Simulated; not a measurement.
# ZrHCl (singlet): inputs that go wrong

4 inputs are run for ZrHCl (singlet) as typed; the log has to tell whether the result can be used and what must change.

Method: the settings change from run to run; program: unnamed code, Gaussian basis.

27 further runs of the same task are left out: 9 for a known fault of the program, 6 that didn't finish, 12 set aside as unsound or not needed.

### 1 The geometry

The geometry is a PBE0/def2-TZVP stationary point (not a proven minimum) of the parent state, kept for this charge and spin. No spin-orbit coupling is included. Elements past krypton take def2 core potentials.

3 atoms, charge 0, spin multiplicity 1.

Atoms are counted from 1 here; the program's logs count them from 0.

Bond lengths: Zr1–Cl2 2.379 Å, Zr1–H3 1.933 Å. Angles: Cl2–Zr1–H3 180.0°.

### 2 Attempt 1

Contents of in.yaml:

```yaml
crystal:
  periodic: [false, false, false]
  atoms:
    - {symbol: Zr, position_ang: [0.000000, 0.000000, 0.148733]}
    - {symbol: Cl, position_ang: [0.000000, 0.000000, -2.230367]}
    - {symbol: H, position_ang: [0.000000, 0.000000, 2.081633]}
basis:
  gaussian: {orbitals: def2-SVP}
correlation: {active_space: {ras: {orbitals: [10, 0, 39], electrons: 17, max_holes: 2, max_particles: 2}, fixed_orbitals: true}}
output: {forces: true}
```

Run with:

```sh
> dft run in.yaml --threads 1 --pin off --events-out ev --progress --plain --max-ram 2393MiB
```

The log of the run:

```text
Functional definition: HF
  name "HF"
  cite "Fock, Z. Phys. 61, 126 (1930) doi:10.1007/BF01340294"
  parent pbe
  exchange = exact_x
  correlation = 0
541 factors; integrals over basis functions are off by at most 1.4e-3 eV
mean field evaluation 1: about -13778.2337 eV, gradient 2.2e1 eV
mean field evaluation 2: about -13778.2384 eV, gradient 2.2e1 eV
mean field evaluation 4: about -13780.6021 eV, gradient 2.4e0 eV
mean field evaluation 8: about -13780.6730 eV, gradient 5.4e-4 eV
mean field evaluation 16: about -13766.0287 eV, gradient 3.9e-1 eV
mean field evaluation 32: about -13766.0321 eV, gradient 2.5e-6 eV
mean field evaluation 64: about -13767.3276 eV, gradient 8.4e0 eV
mean field evaluation 96: about -13778.3630 eV, gradient 3.4e0 eV
mean field -13780.67298642 eV, -506.4303913753 hartree, gradient 6.9e-6 eV, S^2 0.000000; 11 other end points of the search recorded, 0 dependent functions left out
reference -13780.67298642 eV, -506.4303913753 hartree; 15, 15 occupied and 39, 39 virtual orbitals, 541 factors
Error: 17 electrons in 49 orbitals form no window around the highest filled level of the reference
```

Wall time 0.9 s (1 thread of Arm Neoverse V2, shared host).

**Diagnosis.** The run stopped with an error. The electron count of the restricted space is wrong. Fix: count the correlated electrons again.

### 3 Attempt 2

Contents of in.yaml:

```yaml
crystal:
  periodic: [false, false, false]
  atoms:
    - {symbol: Zr, position_ang: [0.000000, 0.000000, 0.148733]}
    - {symbol: Cl, position_ang: [0.000000, 0.000000, -2.230367]}
    - {symbol: H, position_ang: [0.000000, 0.000000, 2.081633]}
basis:
  gaussian: {orbitals: def2-SVP}
correlation: {active_space: {window: {electrons: 2, orbitals: 2}, states: [{multiplicity: 1, weights: [1, 1]}], root: 2}}
```

The command is unchanged.

The log of the run:

```text
Error: the active space averages no state 2, counted from zero
```

It took 0.03 s on 1 thread of Arm Neoverse V2, shared host.

What is wrong: The run was refused. The root asked for lies beyond the states averaged. Cure: average more states or name a lower root.

### 4 Attempt 3

Contents of in.yaml:

```yaml
crystal:
  periodic: [false, false, false]
  atoms:
    - {symbol: Zr, position_ang: [0.000000, 0.000000, 0.148733]}
    - {symbol: Cl, position_ang: [0.000000, 0.000000, -2.230367]}
    - {symbol: H, position_ang: [0.000000, 0.000000, 2.081633]}
basis:
  gaussian: {orbitals: def2-SVPD}
magnetization: {spin_polarized: false, initial_magnetization: 1}
hamiltonian: {xc: hf}
scf: {lower_state_search: off}
output: {orbitals: {seedname: orbitals}}
```

Launched as before.

The log of the run:

```text
Error: a molecule whose nuclei and cores have a total charge of 30 cannot have a net charge of 0 together with 1 unpaired electrons
```

It took 0.03 s on 1 thread of Arm Neoverse V2, shared host.

Diagnosis: The run was refused. The number of unpaired electrons doesn't fit the electron count. Fix: make charge and initial_magnetization agree.

### 5 Attempt 4

Contents of in.yaml:

```yaml
crystal:
  periodic: [false, false, false]
  atoms:
    - {symbol: Zr, position_ang: [0.000000, 0.000000, 0.148733]}
    - {symbol: Cl, position_ang: [0.000000, 0.000000, -2.230367]}
    - {symbol: H, position_ang: [0.000000, 0.000000, 2.081633]}
basis:
  gaussian: {orbitals: def2-SVP}
correlation: {method: fic_mrcisd_q, electrons: outside_noble_gas, active_space: {window: {electrons: 2, orbitals: 2}, states: [{multiplicity: 1, irrep: E1u, weights: [1]}]}}
accuracy: high
```

Same command.

The log of the run:

```text
Functional definition: HF
  name "HF"
  cite "Fock, Z. Phys. 61, 126 (1930) doi:10.1007/BF01340294"
  parent pbe
  exchange = exact_x
  correlation = 0
1042 factors; integrals over basis functions are off by at most 4.1e-9 eV
mean field evaluation 1: about -13778.2333 eV, gradient 2.2e1 eV
mean field evaluation 2: about -13778.2390 eV, gradient 2.2e1 eV
mean field evaluation 4: about -13780.6031 eV, gradient 2.4e0 eV
mean field evaluation 8: about -13780.6730 eV, gradient 6.0e-4 eV
mean field evaluation 16: about -13765.8837 eV, gradient 4.6e0 eV
mean field evaluation 32: about -13766.0394 eV, gradient 2.2e-1 eV
mean field evaluation 64: about -13778.7039 eV, gradient 2.1e0 eV
mean field evaluation 96: about -13779.4811 eV, gradient 1.1e1 eV
mean field -13780.67301645 eV, -506.4303924788 hartree, gradient 4.8e-8 eV, S^2 0.000000; 11 other end points of the search recorded, 0 dependent functions left out; unrestricted orbitals would lower it
reference -13780.67301645 eV, -506.4303924788 hartree; 15, 15 occupied and 39, 39 virtual orbitals, 1042 factors
Error: the irrep E1u is not accepted for these orbitals, which take A1, B1, B2, A2, or 1 to 4
```

Wall time 1.6 s (1 thread of Arm Neoverse V2, shared host).

What is wrong: The run stopped with an error. The symmetry label isn't in the molecule's group. Cure: name an irrep that the log lists.

### 6 Summary

```
attempt                   level                ended                                                            cause    time
      1           CISD/def2-SVP  stopped by an error              the electron count of the restricted space is wrong   0.9 s
      2    CASSCF(2,2)/def2-SVP              refused               the root asked for lies beyond the states averaged  0.03 s
      3            HF/def2-SVPD              refused  the number of unpaired electrons doesn't fit the electron count  0.03 s
      4  MRCISD+Q(2,2)/def2-SVP  stopped by an error                 the symmetry label isn't in the molecule's group   1.6 s
```

2 stopped by an error, 2 refused.
